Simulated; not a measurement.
# Rb3Ba: varying the input

Aim: change settings of a sound input for Rb3Ba at random, sound and unsound, see how each run ends, and step back from each failure until it runs.

Program: an electronic-structure code. Level of theory: DFT PBE, scalar-relativistic, plane waves, PAW for the reference; the trials change it, as their inputs show. These are calculated values, not measurements.

4 further runs of the same task are left out: 4 set aside as unsound or not needed.

## 1. The structure to begin with

It takes space group Fm-3m (No. 225, cubic). The conventional cell has a = 11.029 Å, b = 11.029 Å, c = 11.029 Å, α = 90.00°, β = 90.00°, γ = 90.00°.

Coordinates:

```cif
data_structure
_symmetry_space_group_name_H-M 'Fm-3m'
_symmetry_Int_Tables_number 225
_cell_length_a 11.0289
_cell_length_b 11.0289
_cell_length_c 11.0289
_cell_angle_alpha 90.000
_cell_angle_beta 90.000
_cell_angle_gamma 90.000
_cell_volume 1341.50
loop_
_atom_site_label
_atom_site_type_symbol
_atom_site_symmetry_multiplicity
_atom_site_Wyckoff_symbol
_atom_site_fract_x
_atom_site_fract_y
_atom_site_fract_z
_atom_site_occupancy
Rb1 Rb 8 c 0.25000 0.75000 0.75000 1
Rb2 Rb 4 b 0.50000 0.00000 0.00000 1
Ba1 Ba 4 a 0.00000 0.00000 0.00000 1
```

The structure comes from the Materials Project (structure only); it is used as listed.

## 2. The reference input

Input file input.yaml:

```yaml
crystal:
  lattice:
    - [0.0, 5.51443, 5.51443]
    - [5.51443, 0.0, 5.51443]
    - [5.51443, 5.51443, 0.0]
  atoms:
    - { symbol: Rb, position: [0.25, 0.25, 0.25] }
    - { symbol: Rb, position: [0.75, 0.75, 0.75] }
    - { symbol: Rb, position: [0.5, 0.5, 0.5] }
    - { symbol: Ba, position: [0.0, 0.0, 0.0] }
basis:
  ecutwfc: 420
kpoints:
  mp_grid: { grid: [2, 2, 2] }
hamiltonian:
  xc: pbe
scf:
  occupations: { method: gaussian, width: 0.1 }
output:
  forces: true
  stress: true
  eigenvalues: true
```

Its results, from an earlier run: -3937.8357 eV/atom at zero smearing, pressure -0.19 GPa, largest force 0.000 eV/Å, no gap on the mesh, in 7 SCF cycles and 6.9 s.

The inputs are trials, many of them unsound on purpose. Their numbers show the effect of the settings and aren't properties of the material. Energies are extrapolated to zero smearing. Many trials also carry a cap on SCF cycles, which stays when other changes are undone.

## 3. Trial 1

Edit input.yaml of step 2 so:

```diff
@@ -10,4 +10,6 @@
     - { symbol: Ba, position: [0.0, 0.0, 0.0] }
+total_charge: -2
 basis:
   ecutwfc: 420
+  precision: single
 kpoints:
@@ -16,4 +18,7 @@
   xc: pbe
+  dispersion: d3bjatm
 scf:
   occupations: { method: gaussian, width: 0.1 }
+  n_extra_bands: 0
+  max_iter: 95
 output:
```

Started as:

```sh
dft run input.yaml --threads 1 --pin off --max-ram 1331MiB --backend cpu --events-out ev --progress --plain --runs-dir out
```

What it wrote:

```text
Error: YAML parse error: error: line 14 column 14: unknown variant `single`, expected one of auto, f64
  --> <input>:14:14
   |
12 | basis:
13 |   ecutwfc: 420
14 |   precision: single
   |              ^ unknown variant `single`, expected one of auto, f64
15 | kpoints:
16 |   mp_grid: { grid: [2, 2, 2] }
   |
```

Wall time 0.04 s (1 thread, shared host); peak memory 0.05 GiB.

The program refuses the input.

## 4. Trial 1, with the grid and accuracy keys set back

Edit input.yaml of step 3 so:

```diff
@@ -13,3 +13,2 @@
   ecutwfc: 420
-  precision: single
 kpoints:
```

Started as:

```sh
dft run input.yaml --threads 1 --pin off --max-ram 1331MiB --backend cpu --events-out ev --progress --plain --runs-dir out
```

What it wrote:

```text
Error: inconsistent input (scf.n_extra_bands, scf.occupations.method): n_bands = 20 leaves no empty band above the 20 bands per channel that the deck's 39 electrons occupy, and the occupations search for the Fermi level (a smearing at a finite width, or tetrahedra): a level found among occupied bands alone can fill a metal as an insulator; raise scf.n_extra_bands until at least 21 bands are solved (omitted, it auto-derives to 24) (see scf.n_extra_bands in the input reference)
```

Wall time 0.54 s (1 thread, shared host); peak memory 0.08 GiB.

The program refuses the input.

## 5. Trial 1, with the band count set back

Edit input.yaml of step 4 so:

```diff
@@ -20,3 +20,2 @@
   occupations: { method: gaussian, width: 0.1 }
-  n_extra_bands: 0
   max_iter: 95
```

Started as:

```sh
dft run input.yaml --threads 1 --pin off --max-ram 1331MiB --backend cpu --events-out ev --progress --plain --runs-dir out
```

What it wrote, cut to the lines that bear on the results:

```text
Warning: RAYON_NUM_THREADS=1 ignored (pool sized by the plan → 1); use --threads N
[...]
Pseudopotentials: kind: paw
Pseudopotential: Rb, paw, valence charge 9, recommended cutoff 420 eV (normal), Rb.paw
Pseudopotential: Ba, paw, valence charge 10, recommended cutoff 420 eV (normal), Ba.paw
Functional definition: PBE
[...]
Crystal: 4 atoms, lattice volume = 335.376 Å³
Basis set: ecut = 420 eV, 6567 PW (Γ), exchange–correlation on 108×108×108 points (8 copies of the dense FFT grid, shifted against one another)
Bands: 24, of which v1, the nominal top of the filled ones, is band 20 counted from 1 (19 counted from 0)
Symmetry: 48 space group operations
Space group: Fm-3m (ITA 225), of the structure as read, at distance tolerance 6.9e-5 Å
k-points: 3 of 8
[...]
SCF iter   1: F=—  HF=-15749.082534 eV  |F-HF|=—  |Δ(HF+E_count)|=         —  Δρ=3.16e-2  dr2=6.48e0  ethr=1.77e-3  ⟨swp⟩=11.0  Hψ=431  notcnv=0
[...]
SCF iter   8: F=-15745.949715 eV  HF=-15745.949715 eV  |F-HF|=1.12e-8  |Δ(HF+E_count)|=   2.46e-7  Δρ=2.57e-6  dr2=4.85e-8  ethr=2.56e-10  ⟨swp⟩=8.0  Hψ=385  notcnv=0
[...]
SCF converged after 8 iterations
Free energy (F): -15745.949715 eV
[...]
E sigma→0 (E₀):  -15745.908176 eV
Entropy (-TS):   -0.083078 eV (-20.769 meV/atom)
Fermi energy:    2.950417 eV
[...]
--- Forces (eV/Å), atoms counted from 1 ---
  atom   1  Rb    -0.00000000     0.00000000     0.00000000
  atom   2  Rb    -0.00000000    -0.00000000     0.00000000
  atom   3  Rb     0.00000000    -0.00000000    -0.00000000
  atom   4  Ba    -0.00000000     0.00000000     0.00000000
[...]
--- Stress (GPa, compression-positive) ---
       -2.041471      -0.000000       0.000000
       -0.000000      -2.041471       0.000000
        0.000000      -0.000000      -2.041471
  P = ⅓ Tr σ = -2.0415 GPa (-20.415 kbar)
--- Band table (eV) ---
[... band rows left out ...]
[...]
```

Wall time 6.9 s (1 thread of an x86-64 CPU, shared host); peak memory 0.48 GiB.

The run converges in 8 SCF iterations on 3 irreducible k-points: pressure -2.04 GPa (with the neutralising background of the charged cell), no gap on the mesh.

## 6. Trial 2

Input file input.yaml:

```yaml
crystal:
  lattice:
    - [0.0, 5.51443, 5.51443]
    - [5.51443, 0.0, 5.51443]
    - [5.51443, 5.51443, 0.0]
  atoms:
    - { symbol: Rb, position: [0.75, 0.75, 0.75] }
    - { symbol: Rb, position: [0.5, 0.5, 0.5] }
    - { symbol: Ba, position: [0.0, 0.0, 0.0] }
basis:
  precision: f64
kpoints:
  mp_grid: { grid: [1, 1, 1] }
  gamma: true
hamiltonian:
  xc: revpbe
  pseudopotentials: { kind: nc }
scf:
  occupations: { method: gaussian, width: 0.1 }
  lower_state_search: standard
  max_iter: 50
output:
  forces: true
  stress: true
  eigenvalues: true
```

Started as:

```sh
dft run input.yaml --threads 1 --pin off --max-ram 1331MiB --backend cpu --events-out ev --progress --plain --runs-dir out
```

What it wrote:

```text
Error: YAML parse error: error: line 14 column 3: unknown field `gamma`, expected one of mp_grid, list, band_path, initial_grid, further_shifts
  --> <input>:14:3
   |
12 | kpoints:
13 |   mp_grid: { grid: [1, 1, 1] }
14 |   gamma: true
   |   ^ unknown field `gamma`, expected one of mp_grid, list, band_path, initial_grid, further_shifts
15 | hamiltonian:
16 |   xc: revpbe
   |
```

Wall time 0.1 s (1 thread, shared host); peak memory 0.05 GiB.

The program refuses the input.

## 7. Trial 2, without the unknown key

Edit input.yaml of step 6 so:

```diff
@@ -13,3 +13,2 @@
   mp_grid: { grid: [1, 1, 1] }
-  gamma: true
 hamiltonian:
```

Started as:

```sh
dft run input.yaml --threads 1 --pin off --max-ram 1331MiB --backend cpu --events-out ev --progress --plain --runs-dir out
```

What it wrote, cut to the lines that bear on the results:

```text
[...]
SCF converged after 12 iterations
Free energy (F): -2231.138438 eV
[...]
E sigma→0 (E₀):  -2231.060414 eV
Entropy (-TS):   -0.156047 eV (-52.016 meV/atom)
Fermi energy:    2.512366 eV
[...]
--- Forces (eV/Å), atoms counted from 1 ---
  atom   1  Rb    -0.00000000     0.00000000     0.00000000
  atom   2  Rb    -0.00000000     0.00000000     0.00000000
  atom   3  Ba     0.00000000    -0.00000000    -0.00000000
[...]
--- Stress (GPa, compression-positive) ---
       -0.717485      -0.000000       0.000000
       -0.000000      -0.717485      -0.000000
        0.000000      -0.000000      -0.717485
  P = ⅓ Tr σ = -0.7175 GPa (-7.175 kbar)
--- Band table (eV) ---
  k-point 0: bands = ["-27.7343", "-27.6422", "-27.2748", "-12.8851", "-12.8851", "-12.8851", "-11.6999", "-11.6999", "-11.6999", "-11.3532", "-11.3532", "-11.3532", "-0.1297", "2.5431", "2.5431", "2.5431", "2.7123", "2.7123", "3.4412", "3.4412", "3.4412", "4.5811"]
```

Wall time 12 s (1 thread of an x86-64 CPU, shared host); peak memory 0.54 GiB.

The run converges in 12 SCF iterations on 1 irreducible k-points: pressure -0.72 GPa, no gap on the mesh.

## 8. Trial 3

Edit input.yaml of step 2 so:

```diff
@@ -11,3 +11,3 @@
 basis:
-  ecutwfc: 420
+  ecutwfc: 570
 kpoints:
```

Started as:

```sh
dft run input.yaml --threads 1 --pin off --max-ram 1331MiB --backend cpu --events-out ev --progress --plain --runs-dir out
```

What it wrote, cut to the lines that bear on the results:

```text
[...]
SCF converged after 6 iterations
Free energy (F): -15751.355555 eV
[...]
E sigma→0 (E₀):  -15751.343077 eV
Entropy (-TS):   -0.024956 eV (-6.239 meV/atom)
Fermi energy:    2.588476 eV
[...]
--- Forces (eV/Å), atoms counted from 1 ---
  atom   1  Rb     0.00000000    -0.00000000    -0.00000000
  atom   2  Rb    -0.00000000    -0.00000000    -0.00000000
  atom   3  Rb    -0.00000000    -0.00000000     0.00000000
  atom   4  Ba     0.00000000     0.00000000     0.00000000
[...]
--- Stress (GPa, compression-positive) ---
       -0.185246       0.000000       0.000000
        0.000000      -0.185246       0.000000
        0.000000      -0.000000      -0.185246
  P = ⅓ Tr σ = -0.1852 GPa (-1.852 kbar)
--- Band table (eV) ---
  k-point 0: bands = ["-27.4215", "-25.9589", "-25.8580", "-25.8571", "-12.5380", "-12.5380", "-12.5380", "-10.0582", "-10.0582", "-10.0582", "-9.9654", "-9.9654", "-9.9654", "-9.9376", "-9.9376", "-9.9376", "0.4653", "3.1470", "3.1470", "3.1988", "3.1988", "3.1988", "3.9284"]
[...]
```

Run time: 8.6 s. Hardware: 1 thread of an x86-64 CPU, shared host; peak memory 0.59 GiB.

The run converges in 6 SCF iterations on 3 irreducible k-points: energy 0.06 meV per atom below the reference, pressure -0.19 GPa, no gap on the mesh.

## 9. Trial 4

Edit input.yaml of step 2 so:

```diff
@@ -11,3 +11,3 @@
 basis:
-  ecutwfc: 420
+  ecutwfc: 310
 kpoints:
@@ -15,5 +15,6 @@
 hamiltonian:
-  xc: pbe
+  xc: 3
 scf:
-  occupations: { method: gaussian, width: 0.1 }
+  occupations: { method: tetrahedron_uncorrected }
+  max_iter: 81
 output:
```

Started as:

```sh
dft run input.yaml --threads 1 --pin off --max-ram 1331MiB --backend cpu --events-out ev --progress --plain --runs-dir out
```

What it wrote:

```text
Error: YAML parse error: error: line 16 column 7: hamiltonian.xc: expected a functional name (`lda`, `pbe`, `pbesol`, `rpbe`, `revpbe`, `blyp`, `pbe0`, `revpbe0`, `b3lyp`, `b3lyp5`, `hse06`, `wpbeh`, `hiss`, `lc_wpbe`, `cam_b3lyp`, `hf`, `r2scan`, `r2scanh`, `r2scan0`, `r2scan50`), a composition map {exchange, correlation, exx}, a preset with keys of its own {preset, exchange, correlation, exx}, or a text {text, parameters, exx} or {name, parameters, exx}, got a number
  --> <input>:16:7
   |
14 |   mp_grid: { grid: [2, 2, 2] }
15 | hamiltonian:
16 |   xc: 3
   |       ^ hamiltonian.xc: expected a functional name (`lda`, `pbe`, `pbesol`, `rpbe`, `revpbe`, `blyp`, `pbe0`, `revpbe0`, `b3lyp`, `b3lyp5`, `hse06`, `wpbeh`, `hiss`, `lc_wpbe`, `cam_b3lyp`, `hf`, `r2scan`, `r2scanh`, `r2scan0`, `r2scan50`), a composition map {exchange, correlation, exx}, a preset with keys of its own {preset, exchange, correlation, exx}, or a text {text, parameters, exx} or {name, parameters, exx}, got a number
17 | scf:
18 |   occupations: { method: tetrahedron_uncorrected }
   |
```

It took 0.08 s on 1 thread, shared host; peak memory 0.05 GiB.

The program refuses the input.

## 10. Trial 4, with the functional set back

Edit input.yaml of step 9 so:

```diff
@@ -15,3 +15,3 @@
 hamiltonian:
-  xc: 3
+  xc: pbe
 scf:
```

Started as:

```sh
dft run input.yaml --threads 1 --pin off --max-ram 1331MiB --backend cpu --events-out ev --progress --plain --runs-dir out
```

What it wrote, cut to the lines that bear on the results:

```text
Warning: basis.ecutwfc = 310 eV is below the records' recommended 420 eV, and the density's cutoff is lower with it unless basis.ecutrho_ratio is high enough to keep the records' density cutoff: compare with a run at a higher cutoff
Warning: RAYON_NUM_THREADS=1 ignored (pool sized by the plan → 1); use --threads N
band count auto-derived: 26 (N_el = 37.0; filled up to band 19; 23 by the electrons, moments and atoms)
[...]
Pseudopotentials: kind: paw
Pseudopotential: Rb, paw, valence charge 9, recommended cutoff 420 eV (normal), Rb.paw
Pseudopotential: Ba, paw, valence charge 10, recommended cutoff 420 eV (normal), Ba.paw
Functional definition: PBE
[...]
Crystal: 4 atoms, lattice volume = 335.376 Å³
Basis set: ecut = 310 eV, 4111 PW (Γ), exchange–correlation on 90×90×90 points (8 copies of the dense FFT grid, shifted against one another)
Bands: 26, of which v1, the nominal top of the filled ones, is band 19 counted from 1 (18 counted from 0)
Symmetry: 48 space group operations
Space group: Fm-3m (ITA 225), of the structure as read, at distance tolerance 6.9e-5 Å
k-points: 3 of 8
[...]
SCF iter   1: F=—  HF=-15751.014335 eV  |F-HF|=—  |Δ(HF+E_count)|=         —  Δρ=7.87e-4  dr2=1.13e-2  ethr=1.77e-3  ⟨swp⟩=12.7  Hψ=460  notcnv=0
[...]
SCF iter   8: F=-15751.011424 eV  HF=-15751.011424 eV  |F-HF|=4.18e-11  |Δ(HF+E_count)|=   3.56e-8  Δρ=7.23e-7  dr2=4.27e-9  ethr=2.70e-10  ⟨swp⟩=6.3  Hψ=292  notcnv=0
[...]
SCF converged after 8 iterations
Free energy (F): -15751.011424 eV
[...]
E sigma→0 (E₀):  -15751.011424 eV
Entropy (-TS):   -0.037382 eV (-9.345 meV/atom)
Fermi energy:    2.819981 eV
[...]
--- Forces (eV/Å), atoms counted from 1 ---
  atom   1  Rb    -0.00000000     0.00000000     0.00000000
  atom   2  Rb    -0.00000000     0.00000000    -0.00000000
  atom   3  Rb     0.00000000    -0.00000000     0.00000000
  atom   4  Ba     0.00000000    -0.00000000    -0.00000000
[...]
--- Stress (GPa, compression-positive) ---
       -0.122830       0.000000       0.000000
       -0.000000      -0.122830      -0.000000
       -0.000000       0.000000      -0.122830
  P = ⅓ Tr σ = -0.1228 GPa (-1.228 kbar)
--- Band table (eV) ---
[... band rows left out ...]
[...]
```

Run time: 7.7 s. Hardware: 1 thread of an x86-64 CPU, shared host; peak memory 0.39 GiB.

The run converges in 8 SCF iterations on 3 irreducible k-points: energy 82.9 meV per atom above the reference, pressure -0.12 GPa, no gap on the mesh. It warns that the cutoff lies under the recommended one.

## 11. Trial 5

Edit input.yaml of step 2 so:

```diff
@@ -13,3 +13,4 @@
 kpoints:
-  mp_grid: { grid: [2, 2, 2] }
+  mp_grid: { grid: [1, 1, 1] }
+  band_path: { path: [[0, 0, 0], [0.5, 0, 0], [0.5, 0.5, 0.5]], npoints: 4 }
 hamiltonian:
@@ -18,2 +19,3 @@
   occupations: { method: gaussian, width: 0.1 }
+  n_extra_bands: 12
 output:
```

Started as:

```sh
dft run input.yaml --threads 1 --pin off --max-ram 1331MiB --backend cpu --events-out ev --progress --plain --runs-dir out
```

What it wrote, cut to the lines that bear on the results:

```text
Warning: RAYON_NUM_THREADS=1 ignored (pool sized by the plan → 1); use --threads N
scf.n_extra_bands = 12 over 19 filled bands (N_el = 37.0): the run solves 31 bands
[...]
Pseudopotentials: kind: paw
Pseudopotential: Rb, paw, valence charge 9, recommended cutoff 420 eV (normal), Rb.paw
Pseudopotential: Ba, paw, valence charge 10, recommended cutoff 420 eV (normal), Ba.paw
Functional definition: PBE
[...]
Crystal: 4 atoms, lattice volume = 335.376 Å³
Basis set: ecut = 420 eV, 6567 PW (Γ), exchange–correlation on 108×108×108 points (8 copies of the dense FFT grid, shifted against one another)
Bands: 31, of which v1, the nominal top of the filled ones, is band 19 counted from 1 (18 counted from 0)
Symmetry: 48 space group operations
Space group: Fm-3m (ITA 225), of the structure as read, at distance tolerance 6.9e-5 Å
k-points: 1
[...]
SCF iter   1: F=—  HF=-15750.412524 eV  |F-HF|=—  |Δ(HF+E_count)|=         —  Δρ=7.57e-3  dr2=1.05e0  ethr=1.77e-3  ⟨swp⟩=14.0  Hψ=219  notcnv=0
[...]
SCF iter   7: F=-15750.225431 eV  HF=-15750.225431 eV  |F-HF|=2.10e-8  |Δ(HF+E_count)|=   3.11e-6  Δρ=2.90e-6  dr2=7.90e-8  ethr=2.70e-10  ⟨swp⟩=11.0  Hψ=227  notcnv=0
[...]
NSCF: frozen V_eff on 9 k-points
SCF converged after 7 iterations
Free energy (F): -15750.225431 eV
[...]
E sigma→0 (E₀):  -15750.173364 eV
Entropy (-TS):   -0.104134 eV (-26.034 meV/atom)
Fermi energy:    3.402839 eV
[...]
--- Forces (eV/Å), atoms counted from 1 ---
  atom   1  Rb    -0.00000000     0.00000000     0.00000000
  atom   2  Rb    -0.00000000     0.00000000    -0.00000000
  atom   3  Rb     0.00000000     0.00000000    -0.00000000
  atom   4  Ba     0.00000000    -0.00000000    -0.00000000
[...]
--- Stress (GPa, compression-positive) ---
       -1.662181      -0.000000       0.000000
        0.000000      -1.662181      -0.000000
        0.000000      -0.000000      -1.662181
  P = ⅓ Tr σ = -1.6622 GPa (-16.622 kbar)
--- Band table (eV) ---
[...]
```

Wall time 14 s (1 thread of an x86-64 CPU, shared host); peak memory 0.44 GiB.

The run converges in 7 SCF iterations on 1 irreducible k-points: energy 292 meV per atom above the reference, pressure -1.66 GPa, no gap on the mesh.

## 12. The trials side by side

| trial | keys drawn | first outcome | set back | last run, energy against the reference (per atom) | its CPU time |
| --- | --- | --- | --- | --- | --- |
| 1 | the band count, the charge, the dispersion correction, the grid and accuracy keys | refused | the grid and accuracy keys, the band count | n/a | 5.3 s |
| 2 | the structure, the k-points, the potentials, the search for lower states, an unknown key, the functional, the grid and accuracy keys | refused | an unknown key | n/a | 8.3 s |
| 3 | the wavefunction cutoff | converged | none | -0.06 meV | 6.3 s |
| 4 | the wavefunction cutoff, the occupations, the functional | refused | the functional | 82.9 meV | 3.6 s |
| 5 | the band count, the k-points, the task | converged | none | 292 meV | 7.6 s |

Of the 5 drawn inputs in this table 2 converged at once. Energies (at zero smearing) are compared only where functional, U, dispersion, potentials, charge, fields and number of atoms are the reference's. The inputs are trials, many of them unsound on purpose. Their numbers show the effect of the settings and aren't properties of the material.
